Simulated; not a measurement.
# Ni3Ge: the cost of one run

Computed with an electronic-structure code (DFT PBEsol, scalar-relativistic, plane waves, PAW, unless a step's input says otherwise).

1 further run of the same task is left out (set aside as unsound or not needed).

**1. The starting structure**

The structure is cubic, space group Pm-3m (No. 221). The conventional cell has a = 3.525 Å, b = 3.525 Å, c = 3.525 Å, α = 90.00°, β = 90.00°, γ = 90.00°. Ni (site symmetry 4/mmm) is surrounded by 8 Ni at 2.49 Å and 4 Ge at 2.49 Å. Ge (site symmetry m-3m) is surrounded by 12 Ni at 2.49 Å.

As a file:

```
CELL_PARAMETERS angstrom
3.52491 0.00000 0.00000
0.00000 3.52491 0.00000
0.00000 0.00000 3.52491
ATOMIC_POSITIONS crystal
Ni 0.50000 0.00000 0.50000
Ni 0.00000 0.50000 0.50000
Ni 0.50000 0.50000 0.00000
Ge 0.00000 0.00000 0.00000
```

It goes back to an entry of the Materials Project, which need not be the stable form.

It is the result of an earlier relaxation at this level (volume 10.95 Å³/atom; gap on the mesh: none (metal)).

**2. Zero of energy**

The reference gives a free energy of -21669.7994 eV, pressure 0.03 GPa, largest force 0.000 eV/Å and gap on the mesh none (metal). It was computed beforehand with the settings of the runs below.

**3. Setting up a one-atom displacement scan**

Atom 1 (Ni) is moved by x along the Cartesian unit vector (-1.000, 0.000, 0.000); the cell and all other atoms stay fixed. Forces below are components along that vector, summed over the moved atoms. In a periodic cell its images move with it.

**4. Point x = -0.600 Å**

Input file input.yaml:

```yaml
crystal:
  lattice:
    - [3.5249142772, 0.0, 0.0]
    - [0.0, 3.5249142772, 0.0]
    - [0.0, 0.0, 3.5249142772]
  atoms:
    - { symbol: Ni, position: [0.6702169054, 0.0, 0.5] }
    - { symbol: Ni, position: [0.0, 0.5, 0.5] }
    - { symbol: Ni, position: [0.5, 0.5, 0.0] }
    - { symbol: Ge, position: [0.0, 0.0, 0.0] }
basis:
  ecutwfc: 420
kpoints:
  mp_grid: { grid: [14, 14, 14] }
hamiltonian:
  xc: pbesol
scf:
  occupations: { method: gaussian, width: 0.15 }
output:
  forces: true
  stress: true
  eigenvalues: true
```

The run is started by

```sh
$ dft run input.yaml --threads 1 --pin off --max-ram 2560MiB --backend cpu --events-out ev --progress --plain --runs-dir out
```

Q: Estimate wall time and peak memory on 1 thread of Oxide Virtual Turin-like (Zen 5), shared host.

About 91 s, with a peak of 0.93 GiB.
